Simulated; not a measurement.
**BeBH (triplet): one geometry, many settings at distance B1–Be2 = 2.460 Å**

Aim: run BeBH (triplet) at one geometry under a spread of methods and options, and see what each costs and gives.

Method: the settings change from run to run; program: unnamed code, Gaussian basis.

23 further runs of the same task are left out: 10 for a known fault of the program, 11 that didn't finish, 2 set aside as unsound or not needed.

### Step 1. The geometry

The geometry derives from a PBE0/def2-TZVP stationary point (not a proven minimum). One bond is set to the value named and the two fragments are kept rigid.

3 atoms, charge 0, spin multiplicity 3.

Atoms are counted from 1 here; the program's logs count them from 0.

Bond lengths: B1–H3 1.189 Å.

### Step 2. NEVPT4(SD)(2,3)/def2-mTZVP

Contents of in.yaml:

```yaml
crystal:
  periodic: [false, false, false]
  atoms:
    - {symbol: B, position_ang: [0.000000, 0.000000, 0.423535]}
    - {symbol: Be, position_ang: [0.000000, 0.000000, -2.036465]}
    - {symbol: H, position_ang: [0.000000, 0.000000, 1.612930]}
basis:
  gaussian: {orbitals: def2-mTZVP}
magnetization: {spin_polarized: false, initial_magnetization: 2}
correlation: {method: fic_nevpt4_sd, electrons: outside_noble_gas, active_space: {window: {electrons: 2, orbitals: 3}}}
```

On the command line:

```sh
$ dft run in.yaml --threads 1 --pin off --events-out ev --progress --plain --max-ram 2393MiB
```

What it wrote:

```text
Functional definition: HF
  name "HF"
  cite "Fock, Z. Phys. 61, 126 (1930) doi:10.1007/BF01340294"
  parent pbe
  exchange = exact_x
  correlation = 0
356 factors; integrals over basis functions are off by at most 1.1e-3 eV
mean field evaluation 1: about -1079.3772 eV, gradient 7.4e0 eV
mean field evaluation 2: about -1079.3792 eV, gradient 7.4e0 eV
mean field evaluation 4: about -1080.4518 eV, gradient 1.3e0 eV
mean field evaluation 8: about -1080.6286 eV, gradient 2.8e-1 eV
mean field evaluation 16: about -1080.5068 eV, gradient 2.0e0 eV
mean field evaluation 32: about -1080.6340 eV, gradient 2.0e-1 eV
mean field -1080.63024677 eV, -39.7124290914 hartree, gradient 2.0e-6 eV, S^2 2.000000; 3 other end points of the search recorded, 0 dependent functions left out
reference -1080.63024677 eV, -39.7124290914 hartree; 6, 4 occupied and 27, 29 virtual orbitals, 356 factors
state -1080.63024677 eV, -39.7124290914 hartree
state -1080.63024677 eV, -39.7124290914 hartree; corrected -1083.14181499 eV, -39.8047275210 hartree
WARN: 1 active orbitals are nearly empty or full. The corrections depend on them more than the energy does, and are more stable in an active space without them
Total energy: -1083.14181499 eV, -39.8047275210 hartree
```

Wall time 0.57 s (1 thread of Arm Neoverse V1, shared host).

From the report: 2 determinants; active occupations 1.00, 1.00, 0.00. The report marks this result as in doubt.

### Step 3. BCCD on ROHF/cc-pVDZ

Contents of in.yaml:

```yaml
crystal:
  periodic: [false, false, false]
  atoms:
    - {symbol: B, position_ang: [0.000000, 0.000000, 0.423535]}
    - {symbol: Be, position_ang: [0.000000, 0.000000, -2.036465]}
    - {symbol: H, position_ang: [0.000000, 0.000000, 1.612930]}
basis:
  gaussian: {orbitals: cc-pVDZ}
magnetization: {spin_polarized: false, initial_magnetization: 2}
correlation: {method: bccd, electrons: valence}
```

Same command.

What it wrote, cut to the lines that bear on the results:

```text
Functional definition: HF
  name "HF"
  cite "Fock, Z. Phys. 61, 126 (1930) doi:10.1007/BF01340294"
  parent pbe
[...]
307 factors; integrals over basis functions are off by at most 9.0e-4 eV
[...]
mean field -1080.57401073 eV, -39.7103624548 hartree, gradient 3.7e-6 eV, S^2 2.000000; 10 other end points of the search recorded, 0 dependent functions left out
determinant -1080.57401073 eV, -39.7103624548 hartree, with singles and doubles -1083.58086884 eV, -39.8208624525 hartree
determinant -1078.10956618 eV, -39.6197957883 hartree, with singles and doubles -1081.25324342 eV, -39.7353237959 hartree
determinant -1077.83477179 eV, -39.6096972806 hartree, with singles and doubles -1081.52312145 eV, -39.7452416307 hartree
determinant -1077.66984564 eV, -39.6036363563 hartree, with singles and doubles -1081.60118549 eV, -39.7481104313 hartree
determinant -1077.19042999 eV, -39.5860181561 hartree, with singles and doubles -1080.52288244 eV, -39.7084835248 hartree
determinant -1076.05427911 eV, -39.5442653816 hartree, with singles and doubles -1079.55568470 eV, -39.6729396636 hartree
1 core orbitals not correlated: weight in the atoms' cores, before any rotation towards them, 1.000 or more for the frozen orbitals, at most 0.000 for the correlated occupied ones
reference -1080.57401073 eV, -39.7103624548 hartree; 5, 3 occupied and 27, 29 virtual orbitals, 307 factors
second order -2.18329099 eV of doubles, -0.07988326 eV of singles
cycle   1  -3.01835120 eV  change   -1.1e-2 eV  update   1.4e-2
[...]
cycle  12  -3.01635606 eV  change    1.8e-6 eV  update   7.7e-6
Total energy: -1083.59036678 eV, -39.8212114953 hartree
```

Run time: 1.5 s. Hardware: 1 thread of Arm Neoverse V1, shared host.

From the report: correlation -3.0164 eV; largest double amplitude 0.07.

### Step 4. BCCD(T) on UHF/def2-mTZVP

Contents of in.yaml:

```yaml
crystal:
  periodic: [false, false, false]
  atoms:
    - {symbol: B, position_ang: [0.000000, 0.000000, 0.423535]}
    - {symbol: Be, position_ang: [0.000000, 0.000000, -2.036465]}
    - {symbol: H, position_ang: [0.000000, 0.000000, 1.612930]}
basis:
  gaussian: {orbitals: def2-mTZVP, point_charges: [{charge: 1.00, position_ang: [4.871, 0.227, 0.107]}]}
magnetization: {spin_polarized: true, initial_magnetization: 2}
correlation: {method: bccd_t, electrons: valence}
```

Same command.

What it wrote, cut to the lines that bear on the results:

```text
Functional definition: HF
  name "HF"
  cite "Fock, Z. Phys. 61, 126 (1930) doi:10.1007/BF01340294"
  parent pbe
[...]
356 factors; integrals over basis functions are off by at most 1.1e-3 eV
[...]
mean field -1081.03045785 eV, -39.7271365771 hartree, gradient 3.3e-6 eV, S^2 2.079711; 13 other end points of the search recorded, 0 dependent functions left out
determinant -1081.03045785 eV, -39.7271365771 hartree, with singles and doubles -1083.80194116 eV, -39.8289867102 hartree
determinant -1080.86827896 eV, -39.7211766130 hartree, with singles and doubles -1083.63450065 eV, -39.8228333851 hartree
determinant -1078.41704450 eV, -39.6310954079 hartree, with singles and doubles -1081.72822834 eV, -39.7527791699 hartree
determinant -1078.41465381 eV, -39.6310075517 hartree, with singles and doubles -1081.73762309 eV, -39.7531244205 hartree
[...]
determinant -1077.88958158 eV, -39.6117115034 hartree, with singles and doubles -1080.71919499 eV, -39.7156978780 hartree
determinant -1077.61590668 eV, -39.6016541363 hartree, with singles and doubles -1080.45512495 eV, -39.7059934832 hartree
determinant -1081.03045785 eV, -39.7271365771 hartree, with singles and doubles -1083.80005694 eV, -39.8289174664 hartree
determinant -1080.86827896 eV, -39.7211766130 hartree, with singles and doubles -1083.63352484 eV, -39.8227975246 hartree
1 core orbitals not correlated: weight in the atoms' cores, before any rotation towards them, 1.000 or more for the frozen orbitals, at most 0.000 for the correlated occupied ones
reference -1081.03045785 eV, -39.7271365771 hartree; 5, 3 occupied and 27, 29 virtual orbitals, 356 factors
second order -2.02574095 eV of doubles, -0.00000000 eV of singles
cycle   1  -2.76536561 eV  change    4.2e-3 eV  update   9.1e-3
[...]
cycle  10  -2.75535091 eV  change   -1.1e-6 eV  update   5.7e-6
perturbative correction -0.09169634 eV, -0.0033697784 hartree
Total energy: -1083.87750510 eV, -39.8317636338 hartree
```

Run time: 2.2 s. Hardware: 1 thread of Arm Neoverse V1, shared host.

From the report: ⟨S²⟩ of the determinant 2.080 (pure triplet: 2.00); correlation -2.8470 eV; largest double amplitude 0.06.

### Step 5. CCSD/def2-TZVP

Contents of in.yaml:

```yaml
crystal:
  periodic: [false, false, false]
  atoms:
    - {symbol: B, position_ang: [0.000000, 0.000000, 0.423535]}
    - {symbol: Be, position_ang: [0.000000, 0.000000, -2.036465]}
    - {symbol: H, position_ang: [0.000000, 0.000000, 1.612930]}
basis:
  gaussian: {orbitals: def2-TZVP}
magnetization: {spin_polarized: true, initial_magnetization: 2}
hamiltonian: {xc: {name: PBE0}}
correlation: {method: ccsd, electrons: all}
scf: {lower_state_search: light}
```

Same command.

What it wrote, cut to the lines that bear on the results:

```text
Functional definition: PBE0
  name "PBE0"
  cite "Adamo & Barone, J. Chem. Phys. 110, 6158 (1999) doi:10.1063/1.478522"
  cite "Perdew, Burke & Ernzerhof, Phys. Rev. Lett. 77, 3865 (1996) doi:10.1103/PhysRevLett.77.3865"
  parent pbe
[...]
399 factors; integrals over basis functions are off by at most 1.1e-3 eV
[...]
mean field -1085.97678374 eV, -39.9089107011 hartree, gradient 3.4e-6 eV, S^2 2.019486; 2 other end points of the search recorded, 0 dependent functions left out
reference -1080.72210884 eV, -39.7158049600 hartree; 6, 4 occupied and 50, 52 virtual orbitals, 399 factors
second order -3.75852262 eV of doubles, -0.14810964 eV of singles
cycle   1  -4.39048390 eV  change   -4.8e-1 eV  update   5.9e-2
[...]
cycle  13  -4.60182394 eV  change    9.2e-7 eV  update   7.1e-6
Total energy: -1085.32393278 eV, -39.8849188705 hartree
```

Run time: 2 s. Hardware: 1 thread of Arm Neoverse V1, shared host.

From the report: ⟨S²⟩ of the determinant 2.019 (pure triplet: 2.00); correlation -4.6018 eV; T1 0.011; largest double amplitude 0.06. The orbitals are Kohn-Sham ones, so correlation energy and T1 don't compare with those on Hartree-Fock orbitals.

### Step 6. CCSD on UHF/aug-cc-pVDZ

in.yaml: that of step 5 with these lines changed.

```diff
@@ -7,6 +7,5 @@
 basis:
-  gaussian: {orbitals: def2-TZVP}
+  gaussian: {orbitals: aug-cc-pVDZ}
 magnetization: {spin_polarized: true, initial_magnetization: 2}
-hamiltonian: {xc: {name: PBE0}}
 correlation: {method: ccsd, electrons: all}
-scf: {lower_state_search: light}
+accuracy: high
```

Same command.

What it wrote, cut to the lines that bear on the results:

```text
Functional definition: HF
  name "HF"
  cite "Fock, Z. Phys. 61, 126 (1930) doi:10.1007/BF01340294"
  parent pbe
[...]
968 factors; integrals over basis functions are off by at most 2.8e-9 eV
[...]
mean field -1080.85631483 eV, -39.7207369392 hartree, gradient 2.1e-8 eV, S^2 2.092586; 5 other end points of the search recorded, 0 dependent functions left out
determinant -1080.85631483 eV, -39.7207369392 hartree, with singles and doubles -1083.78170769 eV, -39.8282431441 hartree
determinant -1078.27168397 eV, -39.6257535072 hartree, with singles and doubles -1081.62261038 eV, -39.7488977814 hartree
determinant -1077.95957514 eV, -39.6142837193 hartree, with singles and doubles -1081.73737812 eV, -39.7531154179 hartree
determinant -1077.88185712 eV, -39.6114276347 hartree, with singles and doubles -1081.78826736 eV, -39.7549855629 hartree
reference -1080.85631483 eV, -39.7207369392 hartree; 6, 4 occupied and 49, 51 virtual orbitals, 968 factors
second order -2.10358437 eV of doubles, -0.00000000 eV of singles
cycle   1  -2.89675629 eV  change   -1.1e-1 eV  update   2.3e-2
[...]
cycle  25  -2.90979566 eV  change   3.4e-10 eV  update  8.4e-10
Total energy: -1083.76611049 eV, -39.8276699574 hartree
```

It took 4.5 s on 1 thread of Arm Neoverse V1, shared host; peak memory 0.25 GiB.

From the report: ⟨S²⟩ of the determinant 2.093 (pure triplet: 2.00); correlation -2.9098 eV; T1 0.034; largest double amplitude 0.04.

### Step 7. MRCISD+Q(6,7)/cc-pVDZ

Contents of in.yaml:

```yaml
crystal:
  periodic: [false, false, false]
  atoms:
    - {symbol: B, position_ang: [0.000000, 0.000000, 0.423535]}
    - {symbol: Be, position_ang: [0.000000, 0.000000, -2.036465]}
    - {symbol: H, position_ang: [0.000000, 0.000000, 1.612930]}
basis:
  gaussian: {orbitals: cc-pVDZ}
magnetization: {spin_polarized: false, initial_magnetization: 2}
hamiltonian: {pseudopotentials: {relativity: none}}
correlation: {method: fic_mrcisd_q, electrons: outside_noble_gas, active_space: {window: {electrons: 6, orbitals: 7}, states: [{multiplicity: 3, weights: [0.5, 1, 1, 1]}, {multiplicity: 5, weights: [1]}]}}
```

The command is unchanged.

What it wrote, cut to the lines that bear on the results:

```text
Functional definition: HF
  name "HF"
  cite "Fock, Z. Phys. 61, 126 (1930) doi:10.1007/BF01340294"
  parent pbe
[...]
575 factors; integrals over basis functions are off by at most 1.4e-7 eV
[...]
mean field -1080.57404328 eV, -39.7103636512 hartree, gradient 2.7e-6 eV, S^2 2.000000; 6 other end points of the search recorded, 0 dependent functions left out
reference -1080.57404328 eV, -39.7103636512 hartree; 6, 4 occupied and 27, 29 virtual orbitals, 575 factors
state -1081.58652585 eV, -39.7475716992 hartree
state -1081.45436431 eV, -39.7427148524 hartree
state -1079.53295986 eV, -39.6721045411 hartree
state -1079.49945639 eV, -39.6708733115 hartree
contracted CI cycle   1: correlation 0.00000000 eV, 0.0000000000 hartree, residual 9.92e0 eV
contracted CI cycle   2: correlation -1.91222114 eV, -0.0702728308 hartree, residual 2.14e0 eV
[...]
contracted CI cycle   2: correlation -1.83578727 eV, -0.0674639379 hartree, residual 2.03e0 eV
contracted CI cycle   3: correlation -1.94264597 eV, -0.0713909226 hartree, residual 6.31e-1 eV
contracted CI cycle   4: correlation -1.96018631 eV, -0.0720355181 hartree, residual 3.51e-1 eV
contracted CI cycle   5: correlation -1.96470497 eV, -0.0722015760 hartree, residual 1.58e-1 eV
contracted CI cycle   6: correlation -1.96532236 eV, -0.0722242646 hartree, residual 5.26e-2 eV
contracted CI cycle   7: correlation -1.96538314 eV, -0.0722264980 hartree, residual 1.44e-2 eV
contracted CI cycle   8: correlation -1.96538769 eV, -0.0722266654 hartree, residual 3.75e-3 eV
contracted CI cycle   9: correlation -1.96538802 eV, -0.0722266776 hartree, residual 1.17e-3 eV
contracted CI cycle  10: correlation -1.96538806 eV, -0.0722266789 hartree, residual 3.83e-4 eV
state -1078.83978639 eV, -39.6466308861 hartree; corrected -1080.98048776 eV, -39.7253002104 hartree
Total energy: -1082.21242247 eV, -39.7705729760 hartree
```

Run time: 10 s. Hardware: 1 thread of Arm Neoverse V1, shared host.

From the report: 608 determinants; active occupations (of the averaged states) 1.99, 1.60, 0.88, 0.68, 0.61, 0.20, 0.05.

### Step 8. MRCISD+Q(4,7)/6-31G

Contents of in.yaml:

```yaml
crystal:
  periodic: [false, false, false]
  atoms:
    - {symbol: B, position_ang: [0.000000, 0.000000, 0.423535]}
    - {symbol: Be, position_ang: [0.000000, 0.000000, -2.036465]}
    - {symbol: H, position_ang: [0.000000, 0.000000, 1.612930]}
basis:
  gaussian: {orbitals: 6-31G}
magnetization: {spin_polarized: false, initial_magnetization: 2}
correlation: {method: fic_mrcisd_q, electrons: valence, active_space: {window: {electrons: 4, orbitals: 7}}}
accuracy: high
```

Same command.

What it wrote, cut to the lines that bear on the results:

```text
Functional definition: HF
  name "HF"
  cite "Fock, Z. Phys. 61, 126 (1930) doi:10.1007/BF01340294"
  parent pbe
[...]
465 factors; integrals over basis functions are off by at most 2.9e-9 eV
[...]
mean field -1080.15649277 eV, -39.6950189528 hartree, gradient 1.0e-8 eV, S^2 2.000000; 6 other end points of the search recorded, 0 dependent functions left out
reference -1080.15649277 eV, -39.6950189528 hartree; 6, 4 occupied and 14, 16 virtual orbitals, 465 factors
state -1081.33160011 eV, -39.7382033512 hartree
contracted CI cycle   1: correlation 0.00000000 eV, 0.0000000000 hartree, residual 7.01e0 eV
contracted CI cycle   2: correlation -1.01590818 eV, -0.0373339369 hartree, residual 1.38e0 eV
contracted CI cycle   3: correlation -1.05845261 eV, -0.0388974160 hartree, residual 3.88e-1 eV
contracted CI cycle   4: correlation -1.06178674 eV, -0.0390199430 hartree, residual 1.07e-1 eV
[...]
contracted CI cycle   7: correlation -1.10958328 eV, -0.0407764334 hartree, residual 8.66e-3 eV
contracted CI cycle   8: correlation -1.10958511 eV, -0.0407765007 hartree, residual 2.96e-3 eV
contracted CI cycle   9: correlation -1.10958531 eV, -0.0407765082 hartree, residual 9.92e-4 eV
contracted CI cycle  10: correlation -1.10958534 eV, -0.0407765091 hartree, residual 3.13e-4 eV
contracted CI cycle  11: correlation -1.10958534 eV, -0.0407765092 hartree, residual 1.01e-4 eV
contracted CI cycle  12: correlation -1.10958534 eV, -0.0407765092 hartree, residual 2.93e-5 eV
contracted CI cycle  13: correlation -1.10958534 eV, -0.0407765092 hartree, residual 8.81e-6 eV
contracted CI cycle  14: correlation -1.10958534 eV, -0.0407765092 hartree, residual 2.49e-6 eV
state -1081.25499479 eV, -39.7353881576 hartree; corrected -1082.40616703 eV, -39.7776929573 hartree
state -1081.33160011 eV, -39.7382033512 hartree; corrected -1082.42659811 eV, -39.7784437856 hartree
[...]
Total energy: -1082.42659811 eV, -39.7784437856 hartree
```

Run time: 2.5 s. Hardware: 1 thread of Arm Neoverse V1, shared host.

From the report: 108 determinants; active occupations 1.88, 0.99, 0.98, 0.06, 0.04, 0.03, 0.01.

### Step 9. CASSCF(4,10)/6-31G*

Contents of in.yaml:

```yaml
crystal:
  periodic: [false, false, false]
  atoms:
    - {symbol: B, position_ang: [0.000000, 0.000000, 0.423535]}
    - {symbol: Be, position_ang: [0.000000, 0.000000, -2.036465]}
    - {symbol: H, position_ang: [0.000000, 0.000000, 1.612930]}
basis:
  gaussian: {orbitals: "6-31G*", point_charges: [{charge: 1.00, position_ang: [3.238, -0.644, -0.925]}]}
magnetization: {spin_polarized: false, initial_magnetization: 2}
correlation: {active_space: {window: {electrons: 4, orbitals: 10}}}
```

The command is unchanged.

What it wrote:

```text
Functional definition: HF
  name "HF"
  cite "Fock, Z. Phys. 61, 126 (1930) doi:10.1007/BF01340294"
  parent pbe
  exchange = exact_x
  correlation = 0
310 factors; integrals over basis functions are off by at most 6.6e-4 eV
mean field evaluation 1: about -1079.5128 eV, gradient 7.6e0 eV
mean field evaluation 2: about -1079.5153 eV, gradient 7.6e0 eV
mean field evaluation 4: about -1080.4765 eV, gradient 1.7e0 eV
mean field evaluation 8: about -1080.6961 eV, gradient 1.9e-1 eV
mean field evaluation 16: about -1080.5378 eV, gradient 8.4e-1 eV
mean field evaluation 32: about -1080.3859 eV, gradient 4.7e-5 eV
mean field evaluation 64: about -1080.3766 eV, gradient 7.5e-1 eV
mean field -1080.69747552 eV, -39.7148997023 hartree, gradient 1.7e-6 eV, S^2 2.000000; 8 other end points of the search recorded, 0 dependent functions left out
reference -1080.69747552 eV, -39.7148997023 hartree; 6, 4 occupied and 26, 28 virtual orbitals, 310 factors
state -1082.18076428 eV, -39.7694095590 hartree
Total energy: -1082.18076428 eV, -39.7694095590 hartree
```

Wall time 6 s (1 thread of Arm Neoverse V1, shared host).

From the report: 2,025 determinants; active occupations 1.89, 0.99, 0.98, 0.05, 0.05, 0.03, 0.01, 0.01, 0.00, 0.00.

### Step 10. CCSD/cc-pVDZ

Contents of in.yaml:

```yaml
crystal:
  periodic: [false, false, false]
  atoms:
    - {symbol: B, position_ang: [0.000000, 0.000000, 0.423535]}
    - {symbol: Be, position_ang: [0.000000, 0.000000, -2.036465]}
    - {symbol: H, position_ang: [0.000000, 0.000000, 1.612930]}
basis:
  gaussian: {orbitals: cc-pVDZ}
magnetization: {spin_polarized: true, initial_magnetization: 2}
hamiltonian: {xc: {name: B3LYP}}
correlation: {method: ccsd, electrons: valence}
scf: {lower_state_search: light}
```

Launched as before.

What it wrote, cut to the lines that bear on the results:

```text
Functional definition: B3LYP
  name "B3LYP"
  cite "Stephens, Devlin, Chabalowski & Frisch, J. Phys. Chem. 98, 11623 (1994) doi:10.1021/j100096a001"
  cite "Becke, Phys. Rev. A 38, 3098 (1988) doi:10.1103/PhysRevA.38.3098"
  cite "Lee, Yang & Parr, Phys. Rev. B 37, 785 (1988) doi:10.1103/PhysRevB.37.785"
  cite "Vosko, Wilk & Nusair, Can. J. Phys. 58, 1200 (1980) doi:10.1139/p80-159"
[...]
307 factors; integrals over basis functions are off by at most 9.0e-4 eV
[...]
mean field -1087.88874205 eV, -39.9791738728 hartree, gradient 6.0e-6 eV, S^2 2.015710; 0 other end points of the search recorded, 0 dependent functions left out
1 core orbitals not correlated: weight in the atoms' cores, before any rotation towards them, 1.000 or more for the frozen orbitals, at most 0.000 for the correlated occupied ones
reference -1080.54138546 eV, -39.7091634982 hartree; 5, 3 occupied and 27, 29 virtual orbitals, 307 factors
second order -2.27515707 eV of doubles, -0.14160115 eV of singles
cycle   1  -2.82546821 eV  change   -4.1e-1 eV  update   6.0e-2
[...]
cycle  13  -3.03037801 eV  change    3.3e-6 eV  update   7.7e-6
Total energy: -1083.57176347 eV, -39.8205278361 hartree
```

Wall time 0.97 s (1 thread of Arm Neoverse V1, shared host).

From the report: ⟨S²⟩ of the determinant 2.016 (pure triplet: 2.00); correlation -3.0304 eV; T1 0.015; largest double amplitude 0.07. The orbitals are Kohn-Sham ones, so correlation energy and T1 don't compare with those on Hartree-Fock orbitals.

### Step 11. The runs in one table

 † marks a result that the program doubts.

```tsv
level	correlated	functions	energy (eV)	time
NEVPT4(SD)(2,3)/def2-mTZVP †	outside noble gas	33	-1083.1418	0.57 s
BCCD on ROHF/cc-pVDZ	valence	33	-1083.5904	1.5 s
BCCD(T) on UHF/def2-mTZVP (beside a point charge)	valence	33	-1083.8775	2.2 s
CCSD/def2-TZVP (on PBE0 orbitals)	all	56	-1085.3239	2 s
CCSD on UHF/aug-cc-pVDZ	all	55	-1083.7661	4.5 s
MRCISD+Q(6,7)/cc-pVDZ (mean of several states)	outside noble gas	33	-1082.2124	10 s
MRCISD+Q(4,7)/6-31G	valence	20	-1082.4266	2.5 s
CASSCF(4,10)/6-31G* (beside a point charge)		32	-1082.1808	6 s
CCSD/cc-pVDZ (on B3LYP orbitals)	valence	33	-1083.5718	0.97 s
```

### Step 12. Summary of results

| quantity | value |
| --- | --- |
| runs | 9 |
| quickest | NEVPT4(SD)(2,3)/def2-mTZVP †, 0.57 s |
| slowest | MRCISD+Q(6,7)/cc-pVDZ (mean of several states), 10 s |

**Reading.** Total energies in different bases, with other cores or another treatment of relativity can't be set against each other. MRCISD+Q(6,7)/cc-pVDZ (mean of several states) took 18 times as long as NEVPT4(SD)(2,3)/def2-mTZVP †; the jobs differ in more than the method.
